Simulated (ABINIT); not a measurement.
# HfTaNO3 (Pmm2) in ABINIT: reference runs

How does HfTaNO3 come out in PBE? The cell is run as given.

Everything below comes from runs of ABINIT 10.8.3 (patched build). Logs are shortened: lines on timing, memory, paths and dates and some standing lists are left out, and cuts for length are marked. The log counts tension as positive stress, the text compression.

### Step 1. The structure

The structure is orthorhombic, space group Pmm2 (No. 25). The conventional cell has a = 3.523 Å, b = 3.590 Å, c = 5.294 Å, α = 90.00°, β = 90.00°, γ = 90.00°. Ta (site symmetry mm2) has 2 N at 2.00 Å and 2 O at 2.02 Å as nearest neighbours. Hf (site symmetry mm2) is surrounded by 4 O at 2.03 to 2.06 Å. Around O (site symmetry mm2) lie 2 Hf at 2.03 Å. O (site symmetry mm2) has 2 Hf at 2.06 Å as nearest neighbours. O (site symmetry mm2) is surrounded by 2 Ta at 2.02 Å. Around N (site symmetry mm2) lie 2 Ta at 2.00 Å.

The cell comes from a database or a generator and needn't be the stable form of this composition.

### Step 2. Single point, PBE

The input, run.abi:

```
pp_dirpath "./"
pseudos "Ta.GGA_PBE-JTH.xml, Hf.GGA_PBE-JTH.xml, O.GGA_PBE-JTH.xml, N.GGA_PBE-JTH.xml"

acell 3*1.0 Angstrom
rprim
     3.5234550000     0.0000000000     0.0000000000
     0.0000000000     3.5895890000     0.0000000000
     0.0000000000     0.0000000000     5.2942510000
ntypat 4
znucl 73 72 8 7
natom 6
typat 1 2 3 3 3 4
xred
     0.5000000000     0.5000000000     0.7606720000
     0.0000000000     0.0000000000     0.2380670000
     0.0000000000     0.5000000000     0.0592110000
     0.5000000000     0.0000000000     0.4383620000
     0.0000000000     0.5000000000     0.5746100000
     0.5000000000     0.0000000000     0.9290780000
chkprim 0
chksymtnons 0
tolsym 1.0e-6

ecut 26.0
pawecutdg 48.0
pawxcdev 0

kptopt 1
ngkpt 8 8 5
nshiftk 1
shiftk 0.0 0.0 0.0

ixc 11

nband 29
occopt 3
tsmear 0.00183747

nstep 100
tolvrs 1.0e-9

iomode 3
prtwf 0
prteig 0
prtebands 0
enunit 1
prtden 1
prtvha 1
prtvclmb 1
prtpot 1
```

Potentials or basis: JTH PAW PBE v2.0.

On the command line:

```
$ abinit run.abi > log 2>&1
```

run.abo:

```text
.Version 10.8.3 of ABINIT
 Symmetries : space group Pm m 2 (# 25); Bravais oP (primitive ortho.)
================================================================================
 Values of the parameters that define the memory need of the present run
     intxc =       0    ionmov =       0      iscf =      17    lmnmax =      18
     lnmax =       6     mgfft =      48  mpssoang =       3    mqgrid =    3121
     natom =       6  nloc_mem =       2    nspden =       1   nspinor =       1
    nsppol =       1      nsym =       4    n1xccc =       1    ntypat =       4
    occopt =       3   xclevel =       2
       mpw =        2886          nfft =       49152          nkpt =          75
 PAW method is used; the additional fine FFT grid is defined by:
   mgfftf=        64    nfftf =    129600
================================================================================
================================================================================

--------------------------------------------------------------------------------
------------- Echo of variables that govern the present computation ------------
--------------------------------------------------------------------------------
 -outvars: echo values of preprocessed input variables --------
            acell      1.8897261259E+00  1.8897261259E+00  1.8897261259E+00 Bohr
              amu      1.80947900E+02  1.78490000E+02  1.59994000E+01
                       1.40067400E+01
          chkprim           0
      chksymtnons           0
             ecut      2.60000000E+01 Hartree
           enunit           1
                       outvar_i_n : Printing only first  50 k-points.
              ixc          11
                       outvar_i_n : Printing only first  50 k-points.
         kptrlatt        8    0    0      0    8    0      0    0    5
          kptrlen      5.00234222E+01
            natom           6
            nband          29
            ngfft          32      32      48
          ngfftdg          45      45      64
             nkpt          75
            nstep         100
             nsym           4
           ntypat           4
                       prtocc : prtvol=0, do not print more k-points.
           occopt           3
        pawecutdg      4.80000000E+01 Hartree
         pawxcdev           0
        prtebands           0
           prteig           0
           prtpot           1
         prtvclmb           1
           prtvha           1
            prtwf           0
            rprim      3.5234550000E+00  0.0000000000E+00  0.0000000000E+00
                       0.0000000000E+00  3.5895890000E+00  0.0000000000E+00
                       0.0000000000E+00  0.0000000000E+00  5.2942510000E+00
          spgroup          25
           tolsym      1.00000000E-06
           tolvrs      1.00000000E-09
           tsmear      1.83747000E-03 Hartree
[... 223 lines left out ...]
 frms,max,avg= 2.4982103E-02 6.8505796E-02   0.000E+00  0.000E+00 -2.348E-03 e/A
 length scales=  1.889726125908  1.889726125908  1.889726125908 bohr
              =  1.000000000000  1.000000000000  1.000000000000 angstroms
 Fermi (or HOMO) energy (eV) =   2.71187   Average Vxc (eV)= -11.79054
 Eigenvalues (   eV  ) for nkpt=  75  k points:
 kpt#   1, nband= 29, wtk=  0.00313, kpt=  0.0000  0.0000  0.0000 (reduced coord)
 -67.00418  -59.83839  -33.54851  -33.44161  -33.18408  -28.62140  -28.52777  -28.37968
 -17.60900  -16.09717  -15.73187  -11.29401   -4.93710   -4.39711   -4.00397   -3.98440
  -2.28105   -2.10193   -1.44920   -1.03652   -0.35423    0.23971    0.77987    1.58178
   3.66481    4.47465    6.05355    6.38155    6.69317
 prteigrs : prtvol=0 or 1, do not print more k-points.

--- !EnergyTerms
iteration_state     : {dtset: 1, }
comment             : Components of total free energy in Hartree
kinetic             :  3.98969165518673E+01
hartree             :  2.84873172720561E+01
xc                  : -2.88115262226021E+01
Ewald energy        : -1.35911579498168E+02
psp_core            :  1.98223042563967E+01
local_psp           : -6.00214310194207E+01
PAW spherical_terms : -3.12791971965258E+01
internal            : -1.67817195856396E+02
'-kT*entropy'       : -9.67132851522856E-12
total_energy        : -1.67817195856406E+02
total_energy_eV     : -4.56653853516610E+03
...

--- !EnergyTermsDC
iteration_state     : {dtset: 1, }
comment             : '"Double-counting" decomposition of free energy'
band_energy         : -2.90742705500946E+01
Ewald energy        : -1.35911579498168E+02
psp_core            :  1.98223042563967E+01
xc_dc               : -3.45771183249577E+01
PAW spherical_terms :  1.19234692568751E+01
internal            : -1.67817194859948E+02
'-kT*entropy'       : -9.67132851522856E-12
total_energy_dc     : -1.67817194859958E+02
total_energy_dc_eV  : -4.56653850805137E+03
...

--- !EnergyTermsWithPAWCore
iteration_state     : {dtset: 1, }
comment             : 'Components of total free energy, including PAW core contributions'
Total energy        : -3.09642806969663E+04
Total energy DC     : -3.09642806959698E+04
Total energy (eV)   : -8.42581001874123E+05
Total energy DC (eV): -8.42581001847008E+05
...

 Cartesian components of stress tensor (hartree/bohr^3)
  sigma(1 1)=  4.80203239E-05  sigma(3 2)=  0.00000000E+00
  sigma(2 2)=  3.18510597E-05  sigma(3 1)=  0.00000000E+00
  sigma(3 3)=  3.30331414E-05  sigma(2 1)=  0.00000000E+00

-Cartesian components of stress tensor (GPa)         [Pressure= -1.1073E+00 GPa]
- sigma(1 1)=  1.41280671E+00  sigma(3 2)=  0.00000000E+00
- sigma(2 2)=  9.37090530E-01  sigma(3 1)=  0.00000000E+00
- sigma(3 3)=  9.71868574E-01  sigma(2 1)=  0.00000000E+00

== END DATASET(S) ==============================================================
================================================================================

 -outvars: echo values of variables after computation  --------
            acell      1.8897261259E+00  1.8897261259E+00  1.8897261259E+00 Bohr
           etotal     -1.6781719486E+02
            fcart     -0.0000000000E+00 -0.0000000000E+00  2.8877886318E-04
                      -0.0000000000E+00 -0.0000000000E+00 -8.3259554575E-04
                      -0.0000000000E+00 -0.0000000000E+00 -1.2142241495E-03
                      -0.0000000000E+00 -0.0000000000E+00  4.6983734448E-04
                      -0.0000000000E+00 -0.0000000000E+00  1.3322256316E-03
                      -0.0000000000E+00 -0.0000000000E+00 -4.4022144033E-05
            rprim      3.5234550000E+00  0.0000000000E+00  0.0000000000E+00
                       0.0000000000E+00  3.5895890000E+00  0.0000000000E+00
                       0.0000000000E+00  0.0000000000E+00  5.2942510000E+00
           strten      4.8020323913E-05  3.1851059711E-05  3.3033141419E-05
                       0.0000000000E+00  0.0000000000E+00  0.0000000000E+00
           xangst      1.7617275000E+00  1.7947945000E+00  4.0271884967E+00
                       0.0000000000E+00  0.0000000000E+00  1.2603864528E+00
                       0.0000000000E+00  1.7947945000E+00  3.1347789596E-01
                       1.7617275000E+00  0.0000000000E+00  2.3207984569E+00
                       0.0000000000E+00  1.7947945000E+00  3.0421295671E+00
                       1.7617275000E+00  0.0000000000E+00  4.9187721306E+00
             xred      5.0000000000E-01  5.0000000000E-01  7.6067200000E-01
                       0.0000000000E+00  0.0000000000E+00  2.3806700000E-01
                       0.0000000000E+00  5.0000000000E-01  5.9211000000E-02
                       5.0000000000E-01  0.0000000000E+00  4.3836200000E-01
                       0.0000000000E+00  5.0000000000E-01  5.7461000000E-01
                       5.0000000000E-01  0.0000000000E+00  9.2907800000E-01
 Calculation completed.
```

Run time: 5.3 min. Hardware: 1 thread of Arm Neoverse V2, shared host; peak memory 0.31 GiB.

Results:

| Quantity | Value |
| --- | --- |
| Free energy | -4566.5385 eV |
| Pressure | -1.1 GPa |
| Largest force | 0.069 eV/Å |
| Band gap on the k mesh | 1.90 eV, indirect (least direct gap 2.02 eV) |

Forces in eV/Å, atoms in the order of the input:
```
Ta   0.000  0.000  0.015
Hf   0.000  0.000 -0.043
O    0.000  0.000 -0.062
O    0.000  0.000  0.024
O    0.000  0.000  0.069
N    0.000  0.000 -0.002
```

Levels at points of the mesh, in eV from the valence-band top:
```csv
k point,band 22,band 23,band 24,band 25,band 26,band 27
"(0.00, 0.00, 0.00)",-1.52,-0.98,-0.18,1.90,2.71,4.29
"(0.50, 0.00, 0.00)",-2.42,-1.13,-0.86,2.15,3.16,3.74
"(0.00, 0.50, 0.00)",-2.45,-1.87,0.00,2.02,3.52,4.06
"(0.50, 0.50, 0.00)",-1.92,-1.54,-0.82,2.55,3.89,4.00
```

Caveat: spin-orbit coupling is left out, which moves the levels of the heavy elements; an odd mesh through Γ misses points on the zone boundary, where band edges often lie; the atomic spheres overlap.
